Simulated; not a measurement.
**Molecular dynamics of Li$_{2}$O**

Input:

```yaml
accuracy: low
crystal:
  lattice:
    - [0.0, 4.70628, 4.70628]
    - [4.70628, 0.0, 4.70628]
    - [4.70628, 4.70628, 0.0]
  atoms:
    - { symbol: Li, position: [0.13393498, 0.08777876, 0.14277458] }
    - { symbol: Li, position: [0.35614557, 0.38387394, 0.37174649] }
    - { symbol: O, position: [0.24453356, 0.24919172, 0.25835765] }
    - { symbol: Li, position: [0.14535086, 0.09293145, 0.61850284] }
    - { symbol: Li, position: [0.38358236, 0.33358742, 0.89063156] }
    - { symbol: O, position: [0.26296432, 0.22130608, 0.75747996] }
    - { symbol: Li, position: [0.11063851, 0.6336137, 0.05451259] }
    - { symbol: Li, position: [0.41310968, 0.86107777, 0.37742235] }
    - { symbol: O, position: [0.26140614, 0.74721162, 0.26852884] }
    - { symbol: Li, position: [0.12504381, 0.60962462, 0.63382221] }
    - { symbol: Li, position: [0.37914619, 0.88162944, 0.88031331] }
    - { symbol: O, position: [0.23932783, 0.74995316, 0.7456311] }
    - { symbol: Li, position: [0.67152188, 0.10263331, 0.11624044] }
    - { symbol: Li, position: [0.88359903, 0.37374953, 0.34265728] }
    - { symbol: O, position: [0.75792744, 0.27960786, 0.23207563] }
    - { symbol: Li, position: [0.62546088, 0.19082434, 0.61925328] }
    - { symbol: Li, position: [0.8754696, 0.37908873, 0.89076919] }
    - { symbol: O, position: [0.73230179, 0.26503403, 0.76307057] }
    - { symbol: Li, position: [0.6126342, 0.64761596, 0.11749201] }
    - { symbol: Li, position: [0.86652549, 0.88846034, 0.38472507] }
    - { symbol: O, position: [0.76826791, 0.74992434, 0.23126795] }
    - { symbol: Li, position: [0.60297427, 0.63384868, 0.68041892] }
    - { symbol: Li, position: [0.85778212, 0.85250613, 0.86238344] }
    - { symbol: O, position: [0.71465354, 0.75822633, 0.7506738] }
basis:
  ecutwfc: 420.0
kpoints:
  mp_grid: { grid: [2, 2, 2] }
hamiltonian:
  xc: pbe
scf:
  occupations: { method: fermi_dirac, width: 0.05 }
  lower_state_search: "off"
md:
  timestep: 1
  n_steps: 310
  ensemble: nvt_langevin
  temperature: 910.0
  initial_velocities: maxwell_boltzmann
  seed: 414852
  friction: 0.05
```

Run as:

```bash
$ dft run input.yaml --threads 1 --pin off --max-ram 3072MiB --backend cpu --events-out ev --progress --plain --runs-dir out
```

It goes on from the last frame of an earlier run, with new velocities.

Output, in part (step lines):

```
md step     0: t =     0.00 fs  T =   872.1 K  F+E_penalty+E_count = -7836.54762769 eV  E_kin = 2.705412 eV  (6 SCF iters)
md step     1: t =     1.00 fs  T =   805.2 K  F+E_penalty+E_count = -7836.45930142 eV  E_kin = 2.497951 eV  (6 SCF iters)
md step     2: t =     2.00 fs  T =   800.2 K  F+E_penalty+E_count = -7836.38144699 eV  E_kin = 2.482391 eV  (6 SCF iters)
md step     3: t =     3.00 fs  T =   922.0 K  F+E_penalty+E_count = -7836.31598065 eV  E_kin = 2.860353 eV  (6 SCF iters)
md step     4: t =     4.00 fs  T =   913.5 K  F+E_penalty+E_count = -7836.25650626 eV  E_kin = 2.833858 eV  (6 SCF iters)
md step     5: t =     5.00 fs  T =   853.3 K  F+E_penalty+E_count = -7836.21026500 eV  E_kin = 2.647274 eV  (5 SCF iters)
md step     6: t =     6.00 fs  T =   916.7 K  F+E_penalty+E_count = -7836.17436140 eV  E_kin = 2.843848 eV  (5 SCF iters)
md step     7: t =     7.00 fs  T =   946.3 K  F+E_penalty+E_count = -7836.15680254 eV  E_kin = 2.935622 eV  (5 SCF iters)
[... lines left out ...]
md step   310: t =   310.00 fs  T =  1120.0 K  F+E_penalty+E_count = -7835.07608395 eV  E_kin = 3.474528 eV  (6 SCF iters)
```

The steps, from the saved trajectory:

```
time (fs)  T (K)  potential energy less start (eV)
      0.0    872                             0.000
     10.0    929                             0.433
     20.0    858                             0.341
     30.0    908                             0.077
     40.0    677                             0.539
     50.0    860                            -0.037
     60.0    796                             0.265
     70.0    605                             0.408
     80.0    934                             0.742
     90.0    841                             0.949
    100.0    838                             1.023
    110.0    849                             0.901
    120.0    979                             0.454
    130.0    907                             0.784
    140.0   1023                             1.275
    150.0    750                             1.236
    160.0    747                             0.674
    170.0    950                             0.818
    180.0    869                             0.374
    190.0    751                             0.441
    200.0    972                             0.458
    210.0    817                             0.881
    220.0    911                             1.401
    230.0   1079                             0.694
    240.0    844                             0.054
    250.0    950                            -0.134
    260.0    802                             0.528
    270.0    837                             0.494
    280.0   1046                             1.001
    290.0   1077                             1.442
    300.0    905                             1.457
    310.0   1120                             1.472
```

The run went to its last step. A run of 0.31 ps of so small a system gives no equilibrium averages. Limits of this set-up: coarse k mesh, low accuracy level.

Mean squared displacements from the first frame to the last, about the centre of mass: Li 0.20 Å², O 0.09 Å².

Last frame:

```xyz
24
Lattice="0.0000 4.7063 4.7063 4.7063 0.0000 4.7063 4.7063 4.7063 0.0000" Properties=species:S:1:pos:R:3
Li 1.151 1.054 1.285
Li 3.731 3.331 3.624
O 2.310 2.357 2.635
Li 3.856 4.024 1.171
Li 5.322 6.826 3.272
O 4.700 5.105 2.596
Li 3.214 1.097 3.430
Li 5.906 3.217 5.915
O 4.659 2.419 4.940
Li 5.791 4.047 3.792
Li 8.158 6.055 6.006
O 7.162 4.891 5.000
Li 1.173 4.077 3.484
Li 3.604 6.209 5.881
O 2.286 4.811 4.648
Li 3.450 5.602 3.598
Li 6.143 8.315 5.853
O 4.658 7.508 4.917
Li 3.524 3.689 6.063
Li 5.958 5.861 8.263
O 4.662 4.968 7.144
Li 5.870 5.899 5.827
Li 8.096 8.233 8.445
O 7.244 7.394 7.054
```

Run time: 20 min on 1 thread of Arm Neoverse V2 (shared host), peak memory 0.56 GiB.
